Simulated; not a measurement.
# Cd (Cadmium): elastic constants, part 2 of 4

The task, for Cd (Cadmium): find the equilibrium cell, tighten the relaxation for response calculations and compute the elastic constants.

DFT r2SCAN, scalar-relativistic, plane waves, PAW. The steps go on from the part before.

**3. Relaxing cell and atoms**

Contents of input.yaml:

```yaml
crystal:
  lattice:
    - [2.97887, 0.0, 0.0]
    - [-1.489435, 2.5797770946, 0.0]
    - [0.0, 0.0, 5.61765]
  atoms:
    - { symbol: Cd, position: [0.3333333333, 0.6666666667, 0.25] }
    - { symbol: Cd, position: [0.6666666667, 0.3333333333, 0.75] }
basis:
  ecutwfc: 500
kpoints:
  mp_grid: { grid: [18, 18, 8] }
hamiltonian:
  xc: r2scan
scf:
  occupations: { method: gaussian, width: 0.1 }
output:
  forces: true
  stress: true
  eigenvalues: true
relax:
  adjacent_minimum: "off"
  f_tol: 0.005
  max_steps: 80
  cell: { stress_tol: 0.05 }
```

The run is started by

```
dft run input.yaml --threads 1 --pin off --max-ram 2560MiB --backend cpu --events-out ev --progress --plain --runs-dir out
```

The log of the run:

```text
Warning: RAYON_NUM_THREADS=1 ignored (pool sized by the plan → 1); use --threads N
Engine: dft, aarch64-unknown-linux-gnu
Pseudopotentials: kind: paw
Pseudopotential: Cd, paw, valence charge 20, recommended cutoff 500 eV (meta_gga), Cd.paw
Functional definition: r2SCAN
  parameter k0 = 0.174
  parameter k1 = 0.065
  parameter a1 = 4.9479
  exchange = r2scan_x(k0 = k0, k1 = k1, a1 = a1)
  correlation = r2scan_c
Crystal: 2 atoms, lattice volume = 43.171 Å³
Basis set: ecut = 500 eV, 1113 PW (Γ), exchange–correlation on 96×96×180 points (64 copies of the dense FFT grid, shifted against one another)
Bands: 24, of which v1, the nominal top of the filled ones, is band 20 counted from 1 (19 counted from 0)
Symmetry: 24 space group operations
Space group: P63/mmc (ITA 194), of the structure as read, at distance tolerance 3.5e-5 Å
k-points: 185 of 2592
Non-local potential: Cd, projectors of the file, l = 0: 3, l = 1: 2, l = 2: 2, l = 3: 1
PAW form: soft (Blöchl's): semilocal exchange-correlation on the pseudo side does not see the compensation charge
PAW frozen core: Cd, regenerated for the run's functional (the file was generated under x = pbe(κ = 0.804, μ = 0.2195149727645171), c = pbe(β = 0.06672455060314922))
PAW one-centre angular grid: Cd, 590 points (default); XC on 160 Gauss nodes
Initial density: superposition of atomic densities (neutral atoms: chi_scale 0, normalization atom), corrected by the library's trained network
Initial wavefunctions: pseudopotential atomic-orbital guess
Functional: x = r2scan, c = r2scan; τ floored in thin density (d = 2e-4 eV/Å³)
SCF iter   1: F=—  HF=-16536.351157 eV  |F-HF|=—  |Δ(HF+E_count)|=         —  Δρ=6.18e-3  dr2=8.34e-3  dr2_τ=1.33e-2  ethr=1.77e-3  ⟨swp⟩=5.3  Hψ=16807  notcnv=0
preconditioner: auto → Kerker (q_TF=auto, 2.694 Å⁻¹)  [metal: Δε(μ)=0.052 eV  Ē_g=14.037 eV  σ=0.100 eV  W_gap=0.28  n_scr=22 (ndim 8)  ℏωp=27.7 eV  f_vac=0.000  D(μ)=0.50/eV (n_scr^D=2)]
SCF iter   2: F=—  HF=-16536.358007 eV  |F-HF|=—  |Δ(HF+E_count)|=   6.85e-3  Δρ=3.70e-3  dr2=3.18e-3  dr2_τ=4.89e-4  ethr=2.08e-5  ⟨swp⟩=2.1  Hψ=6893  notcnv=0  defer=1
SCF iter   3: F=—  HF=-16536.358099 eV  |F-HF|=—  |Δ(HF+E_count)|=   9.22e-5  Δρ=5.33e-4  dr2=1.10e-4  dr2_τ=7.06e-6  ethr=7.95e-6  ⟨swp⟩=2.0  Hψ=6654  notcnv=0  defer=1
SCF iter   4: F=—  HF=-16536.358192 eV  |F-HF|=—  |Δ(HF+E_count)|=   9.27e-5  Δρ=2.08e-4  dr2=2.96e-5  dr2_τ=3.47e-7  ethr=2.74e-7  ⟨swp⟩=2.8  Hψ=7919  notcnv=0  defer=1
SCF iter   5: F=—  HF=-16536.358201 eV  |F-HF|=—  |Δ(HF+E_count)|=   9.71e-6  Δρ=1.19e-4  dr2=9.51e-6  dr2_τ=4.82e-8  ethr=7.41e-8  ⟨swp⟩=2.4  Hψ=6679  notcnv=0  defer=1
SCF iter   6: F=—  HF=-16536.358209 eV  |F-HF|=—  |Δ(HF+E_count)|=   7.83e-6  Δρ=5.63e-5  dr2=1.44e-6  dr2_τ=2.26e-8  ethr=2.38e-8  ⟨swp⟩=2.1  Hψ=6409  notcnv=0  defer=1
SCF iter   7: F=—  HF=-16536.358211 eV  |F-HF|=—  |Δ(HF+E_count)|=   1.62e-6  Δρ=1.48e-5  dr2=1.22e-7  dr2_τ=1.66e-9  ethr=3.61e-9  ⟨swp⟩=2.0  Hψ=6669  notcnv=0  defer=1
SCF iter   8: F=-16536.358211 eV  HF=-16536.358211 eV  |F-HF|=7.34e-9  |Δ(HF+E_count)|=   2.38e-7  Δρ=2.55e-6  dr2=2.53e-9  dr2_τ=5.15e-11  ethr=2.50e-10  ⟨swp⟩=5.2  Hψ=17905  notcnv=0
SCF 1 converged in 8 iterations: F = -16536.358211 eV  dr2 = 2.53e-9
relax step   1: F+E_penalty+E_count = -16536.35821105 eV  Δ(F+E_penalty+E_count) = +0.000e0 eV  max|allowed force component| = 7.864e-17 eV/Å  Δτ_max = 0.0000 Å  P = +0.484 GPa  Ω = 43.171 Å³  (8 SCF iters, dr2 threshold 1.00e-7 eV, accepted)
Crystal: 2 atoms, lattice volume = 43.773 Å³
Basis set: ecut = 500 eV, 1137 PW (Γ), exchange–correlation on 96×96×180 points (64 copies of the dense FFT grid, shifted against one another)
Initial density: handed on by an earlier stage of this run
Initial wavefunctions: those handed on with the density
iter 1 solved again at ethr=2.30e-6 eV; its pass at ethr=3.10e-3 eV (dr2=9.19e-4 eV) is discarded
SCF iter   1: F=—  HF=-16536.340227 eV  |F-HF|=—  |Δ(HF+E_count)|=         —  Δρ=1.36e-3  dr2=9.28e-4  dr2_τ=1.76e-2  ethr=2.30e-6  ⟨swp⟩=1.3  Hψ=21978  notcnv=0
preconditioner: auto → Kerker (q_TF=auto, 2.688 Å⁻¹)  [metal: Δε(μ)=0.035 eV  Ē_g=13.918 eV  σ=0.100 eV  W_gap=0.19  n_scr=22 (ndim 8)  ℏωp=27.5 eV  f_vac=0.000  D(μ)=0.49/eV (n_scr^D=2)]
SCF iter   2: F=—  HF=-16536.361681 eV  |F-HF|=—  |Δ(HF+E_count)|=   2.15e-2  Δρ=4.34e-4  dr2=4.40e-5  dr2_τ=6.13e-6  ethr=2.30e-6  ⟨swp⟩=2.0  Hψ=8210  notcnv=0
SCF iter   3: F=—  HF=-16536.361713 eV  |F-HF|=—  |Δ(HF+E_count)|=   3.25e-5  Δρ=2.49e-4  dr2=1.88e-5  dr2_τ=1.33e-6  ethr=1.10e-7  ⟨swp⟩=2.5  Hψ=7137  notcnv=0
SCF iter   4: F=—  HF=-16536.361744 eV  |F-HF|=—  |Δ(HF+E_count)|=   3.11e-5  Δρ=9.42e-5  dr2=5.03e-6  dr2_τ=4.62e-8  ethr=4.69e-8  ⟨swp⟩=2.0  Hψ=8158  notcnv=0
SCF iter   5: F=—  HF=-16536.361746 eV  |F-HF|=—  |Δ(HF+E_count)|=   1.43e-6  Δρ=5.76e-5  dr2=1.65e-6  dr2_τ=1.96e-8  ethr=1.26e-8  ⟨swp⟩=2.0  Hψ=6356  notcnv=0
SCF iter   6: F=—  HF=-16536.361746 eV  |F-HF|=—  |Δ(HF+E_count)|=   1.22e-7  Δρ=3.70e-5  dr2=6.14e-7  dr2_τ=6.62e-9  ethr=4.13e-9  ⟨swp⟩=1.1  Hψ=4462  notcnv=0
SCF iter   7: F=-16536.361746 eV  HF=-16536.361746 eV  |F-HF|=2.52e-9  |Δ(HF+E_count)|=   3.56e-8  Δρ=7.04e-6  dr2=2.37e-8  dr2_τ=1.23e-10  ethr=5.00e-10  ⟨swp⟩=2.3  Hψ=15824  notcnv=0
the search or the solves at the SCF's close seem to have found levels that the self-consistency loop had missed (the run counts 1). By its estimate they hold under 1e-12 electrons; where the run keeps them, the occupations were computed again with them
SCF 2 converged in 7 iterations: F = -16536.361746 eV  dr2 = 2.37e-8
relax step   2: F+E_penalty+E_count = -16536.36174555 eV  Δ(F+E_penalty+E_count) = -3.535e-3 eV  max|allowed force component| = 9.252e-18 eV/Å  Δτ_max = 0.0000 Å  P = -0.099 GPa  Ω = 43.773 Å³  energy of the carried Pulay correction = -3.759e-4 eV  (7 SCF iters, dr2 threshold 2.00e-7 eV, accepted)
Crystal: 2 atoms, lattice volume = 44.173 Å³
Basis set: ecut = 500 eV, 1125 PW (Γ), exchange–correlation on 96×96×180 points (64 copies of the dense FFT grid, shifted against one another)
iter 1 solved again at ethr=1.85e-5 eV; its pass at ethr=3.10e-3 eV (dr2=7.40e-3 eV) is discarded
SCF iter   1: F=—  HF=-16536.206758 eV  |F-HF|=—  |Δ(HF+E_count)|=         —  Δρ=3.37e-3  dr2=7.79e-3  dr2_τ=1.58e-1  ethr=1.85e-5  ⟨swp⟩=1.1  Hψ=22360  notcnv=0
preconditioner: auto → Kerker (q_TF=auto, 2.684 Å⁻¹)  [metal: Δε(μ)=0.010 eV  Ē_g=13.966 eV  σ=0.100 eV  W_gap=0.06  n_scr=10 (ndim 8)  ℏωp=27.4 eV  f_vac=0.000  D(μ)=0.60/eV (n_scr^D=2)]
SCF iter   2: F=—  HF=-16536.353584 eV  |F-HF|=—  |Δ(HF+E_count)|=   1.47e-1  Δρ=1.19e-3  dr2=4.66e-4  dr2_τ=5.54e-5  ethr=1.85e-5  ⟨swp⟩=2.1  Hψ=8897  notcnv=0
SCF iter   3: F=—  HF=-16536.354024 eV  |F-HF|=—  |Δ(HF+E_count)|=   4.40e-4  Δρ=6.63e-4  dr2=2.12e-4  dr2_τ=1.21e-5  ethr=1.16e-6  ⟨swp⟩=2.3  Hψ=6904  notcnv=0
SCF iter   4: F=—  HF=-16536.354227 eV  |F-HF|=—  |Δ(HF+E_count)|=   2.02e-4  Δρ=3.24e-4  dr2=7.39e-5  dr2_τ=6.62e-7  ethr=5.30e-7  ⟨swp⟩=2.0  Hψ=6375  notcnv=0
SCF iter   5: F=—  HF=-16536.354249 eV  |F-HF|=—  |Δ(HF+E_count)|=   2.25e-5  Δρ=2.00e-4  dr2=2.67e-5  dr2_τ=1.33e-7  ethr=1.85e-7  ⟨swp⟩=2.2  Hψ=5687  notcnv=0
SCF iter   6: F=—  HF=-16536.354248 eV  |F-HF|=—  |Δ(HF+E_count)|=   1.39e-6  Δρ=1.14e-4  dr2=7.91e-6  dr2_τ=4.43e-8  ethr=6.68e-8  ⟨swp⟩=1.4  Hψ=4533  notcnv=0
SCF iter   7: F=—  HF=-16536.354247 eV  |F-HF|=—  |Δ(HF+E_count)|=   7.75e-7  Δρ=5.99e-5  dr2=2.13e-6  dr2_τ=1.22e-8  ethr=1.98e-8  ⟨swp⟩=1.1  Hψ=4461  notcnv=0
SCF iter   8: F=—  HF=-16536.354247 eV  |F-HF|=—  |Δ(HF+E_count)|=   2.23e-7  Δρ=2.97e-5  dr2=5.32e-7  dr2_τ=3.17e-9  ethr=5.33e-9  ⟨swp⟩=1.1  Hψ=4465  notcnv=0
SCF iter   9: F=-16536.354247 eV  HF=-16536.354247 eV  |F-HF|=2.18e-11  |Δ(HF+E_count)|=   6.93e-8  Δρ=1.90e-6  dr2=2.18e-9  dr2_τ=2.30e-11  ethr=5.00e-10  ⟨swp⟩=4.8  Hψ=16720  notcnv=0
SCF 3 converged in 9 iterations: F = -16536.354247 eV  dr2 = 2.18e-9
relax step   3: F+E_penalty+E_count = -16536.35424662 eV  Δ(F+E_penalty+E_count) = +7.499e-3 eV  max|allowed force component| = 1.388e-16 eV/Å  Δτ_max = 0.0000 Å  P = +0.843 GPa  Ω = 44.173 Å³  energy of the carried Pulay correction = -5.716e-4 eV  (9 SCF iters, dr2 threshold 2.00e-7 eV, rejected (line search))
Crystal: 2 atoms, lattice volume = 44.105 Å³
iter 1 solved again at ethr=8.67e-6 eV; its pass at ethr=3.10e-3 eV (dr2=3.47e-3 eV) is discarded
SCF iter   1: F=—  HF=-16536.284631 eV  |F-HF|=—  |Δ(HF+E_count)|=         —  Δρ=2.37e-3  dr2=3.59e-3  dr2_τ=6.43e-2  ethr=8.67e-6  ⟨swp⟩=1.0  Hψ=22003  notcnv=0
preconditioner: auto → Kerker (q_TF=auto, 2.684 Å⁻¹)  [metal: Δε(μ)=0.048 eV  Ē_g=13.899 eV  σ=0.100 eV  W_gap=0.26  n_scr=22 (ndim 8)  ℏωp=27.4 eV  f_vac=0.000  D(μ)=0.35/eV (n_scr^D=2)]
SCF iter   2: F=—  HF=-16536.363784 eV  |F-HF|=—  |Δ(HF+E_count)|=   7.92e-2  Δρ=6.19e-4  dr2=1.15e-4  dr2_τ=2.55e-5  ethr=8.67e-6  ⟨swp⟩=2.1  Hψ=8906  notcnv=0
SCF iter   3: F=—  HF=-16536.363973 eV  |F-HF|=—  |Δ(HF+E_count)|=   1.89e-4  Δρ=3.95e-4  dr2=6.72e-5  dr2_τ=3.56e-6  ethr=2.86e-7  ⟨swp⟩=2.3  Hψ=6602  notcnv=0
SCF iter   4: F=—  HF=-16536.364051 eV  |F-HF|=—  |Δ(HF+E_count)|=   7.80e-5  Δρ=1.59e-4  dr2=1.68e-5  dr2_τ=1.03e-7  ethr=1.68e-7  ⟨swp⟩=2.0  Hψ=6664  notcnv=0
SCF iter   5: F=—  HF=-16536.364039 eV  |F-HF|=—  |Δ(HF+E_count)|=   1.18e-5  Δρ=9.28e-5  dr2=5.63e-6  dr2_τ=2.77e-8  ethr=4.20e-8  ⟨swp⟩=2.0  Hψ=5116  notcnv=0
SCF iter   6: F=—  HF=-16536.364042 eV  |F-HF|=—  |Δ(HF+E_count)|=   2.71e-6  Δρ=5.60e-5  dr2=1.86e-6  dr2_τ=1.59e-8  ethr=1.41e-8  ⟨swp⟩=1.2  Hψ=4478  notcnv=0
SCF iter   7: F=—  HF=-16536.364040 eV  |F-HF|=—  |Δ(HF+E_count)|=   2.26e-6  Δρ=2.96e-5  dr2=5.37e-7  dr2_τ=2.85e-9  ethr=4.64e-9  ⟨swp⟩=1.1  Hψ=4459  notcnv=0
SCF iter   8: F=—  HF=-16536.364040 eV  |F-HF|=—  |Δ(HF+E_count)|=   1.05e-8  Δρ=1.91e-5  dr2=2.30e-7  dr2_τ=1.09e-9  ethr=1.34e-9  ⟨swp⟩=1.0  Hψ=4440  notcnv=0
SCF iter   9: F=—  HF=-16536.364040 eV  |F-HF|=—  |Δ(HF+E_count)|=   8.08e-9  Δρ=2.22e-6  dr2=3.35e-9  dr2_τ=2.48e-11  ethr=5.75e-10  ⟨swp⟩=2.3  Hψ=6175  notcnv=0
SCF iter  10: F=—  HF=-16536.364040 eV  |F-HF|=—  |Δ(HF+E_count)|=  4.47e-10  Δρ=3.22e-7  dr2=4.73e-11  dr2_τ=8.08e-13  ethr=8.38e-12  ⟨swp⟩=2.2  Hψ=6800  notcnv=0
SCF iter  11: F=-16536.364040 eV  HF=-16536.364040 eV  |F-HF|=1.09e-11  |Δ(HF+E_count)|=  6.55e-11  Δρ=8.47e-8  dr2=3.21e-12  dr2_τ=1.83e-13  ethr=1.00e-12  ⟨swp⟩=5.2  Hψ=18460  notcnv=0
SCF 4 converged in 11 iterations: F = -16536.364040 eV  dr2 = 3.21e-12
relax step   4: F+E_penalty+E_count = -16536.36403982 eV  Δ(F+E_penalty+E_count) = -2.294e-3 eV  max|allowed force component| = 8.789e-17 eV/Å  Δτ_max = 0.0000 Å  P = -0.098 GPa  Ω = 44.105 Å³  energy of the carried Pulay correction = -5.676e-4 eV  (11 SCF iters, accepted)
Crystal: 2 atoms, lattice volume = 44.040 Å³
iter 1 solved again at ethr=1.02e-8 eV; its pass at ethr=3.10e-3 eV (dr2=4.07e-6 eV) is discarded
SCF iter   1: F=—  HF=-16536.363945 eV  |F-HF|=—  |Δ(HF+E_count)|=         —  Δρ=1.40e-4  dr2=7.60e-6  dr2_τ=1.22e-4  ethr=1.02e-8  ⟨swp⟩=2.0  Hψ=21079  notcnv=0
preconditioner: auto → Kerker (q_TF=auto, 2.685 Å⁻¹)  [metal: Δε(μ)=0.033 eV  Ē_g=13.906 eV  σ=0.100 eV  W_gap=0.18  n_scr=22 (ndim 8)  ℏωp=27.4 eV  f_vac=0.000  D(μ)=0.36/eV (n_scr^D=2)]
SCF iter   2: F=—  HF=-16536.364105 eV  |F-HF|=—  |Δ(HF+E_count)|=   1.60e-4  Δρ=3.32e-5  dr2=2.61e-7  dr2_τ=5.37e-8  ethr=1.02e-8  ⟨swp⟩=2.0  Hψ=8150  notcnv=0
SCF iter   3: F=—  HF=-16536.364105 eV  |F-HF|=—  |Δ(HF+E_count)|=   1.69e-7  Δρ=1.99e-5  dr2=1.28e-7  dr2_τ=8.20e-9  ethr=9.48e-11  ⟨swp⟩=5.1  Hψ=17592  notcnv=0
SCF iter   4: F=-16536.364105 eV  HF=-16536.364105 eV  |F-HF|=6.50e-9  |Δ(HF+E_count)|=   1.20e-7  Δρ=6.33e-6  dr2=2.11e-8  dr2_τ=5.09e-10  ethr=9.48e-11  ⟨swp⟩=2.6  Hψ=16571  notcnv=0
SCF 5 converged in 4 iterations: F = -16536.364105 eV  dr2 = 2.11e-8
relax step   5: F+E_penalty+E_count = -16536.36410534 eV  Δ(F+E_penalty+E_count) = -6.552e-5 eV  max|allowed force component| = 8.095e-18 eV/Å  Δτ_max = 0.0000 Å  P = +0.001 GPa  Ω = 44.040 Å³  energy of the carried Pulay correction = -5.251e-4 eV  (4 SCF iters, dr2 threshold 3.79e-8 eV, accepted)
Initial wavefunctions: pseudopotential atomic-orbital guess (no wavefunctions were taken with the density)
iter 1 solved again at ethr=3.94e-9 eV; its pass at ethr=3.10e-3 eV (dr2=1.58e-6 eV) is discarded
SCF iter   1: F=—  HF=-16536.364743 eV  |F-HF|=—  |Δ(HF+E_count)|=         —  Δρ=7.86e-5  dr2=3.52e-7  dr2_τ=6.37e-6  ethr=3.94e-9  ⟨swp⟩=3.2  Hψ=28999  notcnv=0
preconditioner: auto → Kerker (q_TF=auto, 2.685 Å⁻¹)  [metal: Δε(μ)=0.033 eV  Ē_g=13.907 eV  σ=0.100 eV  W_gap=0.19  n_scr=22 (ndim 8)  ℏωp=27.4 eV  f_vac=0.000  D(μ)=0.36/eV (n_scr^D=2)]
SCF iter   2: F=—  HF=-16536.364746 eV  |F-HF|=—  |Δ(HF+E_count)|=   2.05e-6  Δρ=4.15e-5  dr2=9.98e-8  dr2_τ=1.32e-7  ethr=8.81e-10  ⟨swp⟩=2.2  Hψ=6826  notcnv=0
SCF iter   3: F=—  HF=-16536.364746 eV  |F-HF|=—  |Δ(HF+E_count)|=   5.26e-7  Δρ=3.69e-6  dr2=2.08e-9  dr2_τ=1.41e-9  ethr=2.49e-10  ⟨swp⟩=2.1  Hψ=6924  notcnv=0
SCF iter   4: F=—  HF=-16536.364746 eV  |F-HF|=—  |Δ(HF+E_count)|=   6.81e-9  Δρ=9.10e-7  dr2=3.64e-10  dr2_τ=1.33e-11  ethr=5.21e-12  ⟨swp⟩=2.0  Hψ=7459  notcnv=0
SCF iter   5: F=-16536.364746 eV  HF=-16536.364746 eV  |F-HF|=5.82e-11  |Δ(HF+E_count)|=  2.66e-10  Δρ=2.57e-7  dr2=1.94e-11  dr2_τ=4.69e-12  ethr=1.00e-12  ⟨swp⟩=3.7  Hψ=19520  notcnv=0
SCF 6 converged in 5 iterations: F = -16536.364746 eV  dr2 = 1.94e-11
relax step   6: F+E_penalty+E_count = -16536.36474608 eV  Δ(F+E_penalty+E_count) = -6.407e-4 eV  max|allowed force component| = 2.313e-17 eV/Å  Δτ_max = 0.0000 Å  P = +0.010 GPa  Ω = 44.040 Å³  stress off target by 1.96e-2 GPa  SCF on the basis re-selected at this cell (its energy is not comparable with the rows above)  (5 SCF iters)
basis re-selected at this cell: Δ(F+E_penalty+E_count) = -6.407e-4 eV, ΔP = +0.009 GPa vs the last step (what re-selecting the basis moved, of the pressure what is left beyond the Pulay correction that the steps carried, after the strain that the cell walked since its last selection, with what the two solves' SCF thresholds leave and, on support functions, any second-order correction that the steps lacked; it is no measure of the basis error at this ecutwfc). This SCF's stress stands 1.96e-2 GPa from its target on what of the cell is left free (relax.cell.stress_tol is 5.00e-2 GPa) and its largest allowed force component is 2.31e-17 eV/Å (relax.f_tol is 5.00e-3 eV/Å): within both
SCF converged after 5 iterations
Free energy (F): -16536.364746 eV
Harris-Foulkes:  -16536.364746 eV  (|F-HF|=5.82e-11)
Internal energy: -16536.362935 eV  (E = F + TS)
E sigma→0 (E₀):  -16536.363841 eV
Entropy (-TS):   -0.001811 eV (-0.905 meV/atom)
Fermi energy:    14.314745 eV
--- Per-component energies (eV) ---
  E_band       = -851.745840
  E_kinetic    = 1010.787883
  E_local      = -5973.409137  (includes V_loc(G=0)·N_el)
  E_nonlocal   = 65.426391
  E_hartree    = 2810.543104
  E_xc         = -337.836665
  E_vxc        = -494.180926  (∫ρ·V_xc dr)
  E_paw        = -8208.566862  (= ΣΔE_a)
  E_vpaw       = -1116.672941  (= ΣTr[D̂ρ^β])
  E_aug_tail   = 0.000012  (compensation charges beyond the density's cutoff)
  E_vtau       = 35.216759  (kinetic-family band-sum trace: ∫τ·v_τ [+ j·A + Jᵃ·Aᵃ] dr)
  E_ewald      = -5902.178118
  E_core_change = -1.129541  (= ΣΔE_core)
  E_smearing   = -0.001811  (= −TS)
  E_closure    = 0.000000  (closes the sum)
  Σ components = -16536.364746   (vs F -16536.364746, Δ=0.00e0)
--- Forces (eV/Å), atoms counted from 1 ---
  atom   1  Cd     0.00000000    -0.00000000     0.00000000
  atom   2  Cd     0.00000000     0.00000000    -0.00000000
  max |Σ_I F_I| component: 5.55e-17 eV/Å
--- Stress (GPa, compression-positive) ---
        0.005379       0.000000       0.000000
        0.000000       0.005379       0.000000
        0.000000       0.000000       0.019586
  P = ⅓ Tr σ = 0.0101 GPa (0.101 kbar)
--- Band table (eV; the first three rows and the last of 185) ---
  k-point 0: bands = ["-91.8036", "-91.8028", "-51.9516", "-51.9365", "-51.9007", "-51.9007", "-51.8993", "-51.8993", "3.9127", "4.1298", "4.5871", "4.5871", "4.6278", "4.6278", "5.1560", "5.1560", "5.2637", "5.3549", "5.3549", "10.6942", "11.1999", "23.9834", "28.7168", "28.8054"]
  k-point 1: bands = ["-91.8035", "-91.8028", "-51.9510", "-51.9371", "-51.9007", "-51.9007", "-51.8993", "-51.8993", "3.9209", "4.1215", "4.5870", "4.5870", "4.6250", "4.6250", "5.1653", "5.1653", "5.3487", "5.3487", "5.3551", "9.6251", "12.4182", "23.0977", "28.7914", "29.6421"]
  k-point 2: bands = ["-91.8035", "-91.8029", "-51.9494", "-51.9387", "-51.9005", "-51.9005", "-51.8995", "-51.8995", "3.9441", "4.0977", "4.5877", "4.5877", "4.6173", "4.6173", "5.1907", "5.1907", "5.3306", "5.3306", "5.6287", "8.4948", "13.9942", "21.3452", "28.8182", "29.5343"]
  k-point 184: bands = ["-91.7976", "-91.7976", "-51.9442", "-51.9442", "-51.9424", "-51.9424", "-51.9352", "-51.9352", "4.4531", "4.4531", "4.6009", "4.6009", "4.7844", "4.7844", "4.8782", "4.8782", "5.3049", "5.3049", "15.5198", "15.5198", "16.1766", "16.1766", "16.2930", "16.2930"]
--- Relaxed structure (5 steps of the walk, 4 accepted, 1 SCFs on fresh bases) ---
  F+E_penalty+E_count = -16536.36474608 eV   max|allowed force component| = 2.313e-17 eV/Å   (the final SCF, on the basis selected at the relaxed cell)
  cell:  # Å, volume = 44.0395 Å³
    - [2.9617834811373673, -6.977790846759593e-33, -5.2333431350696944e-33]
    - [-1.4808917405686837, 2.564979735174069, 1.2504351738445985e-18]
    - [-9.869208814940238e-33, 2.7229124442925022e-18, 5.797027203054953]
  atoms:
    - { symbol: Cd, position: [0.33333333333333326, 0.6666666666666665, 0.24999999999999997] }
    - { symbol: Cd, position: [0.6666666666666666, 0.33333333333333326, 0.7499999999999998] }
```

Wall time 3.9 min (1 thread of Arm Neoverse N1, shared host); peak memory 0.56 GiB.

Step by step:

```
step  energy from step 1 (eV/cell)  largest force component (eV/Å)  pressure (GPa)  volume (Å³)
   1                        0.0000                          0.0000            0.48        43.17
   2                       -0.0035                          0.0000           -0.10        43.77
   3                        0.0040                          0.0000            0.84        44.17
   4                       -0.0058                          0.0000           -0.10        44.11
   5                       -0.0059                          0.0000            0.00        44.04
   6                       -0.0065                          0.0000            0.01        44.04
```

Step 1 is the start. Step 6 repeats the geometry before it on a plane-wave basis chosen anew for that cell, so its energy need not be comparable with the rows above. Step 3 was tried and not accepted.

|  | before | after | change |
| --- | --- | --- | --- |
| a (Å) | 2.979 | 2.962 | -0.6 % |
| b (Å) | 2.979 | 2.962 | -0.6 % |
| c (Å) | 5.618 | 5.797 | +3.2 % |
| volume (Å³/atom) | 21.59 | 22.02 | +2.0 % |
| shortest distance (Å) | 2.979 | 2.962 | -0.6 % |
| space group (0.01 Å) | P6_3/mmc | P6_3/mmc | same |

The run keeps the 24 symmetry operations of the start, so it could not have lowered the symmetry.

[end of part 2 of 4]
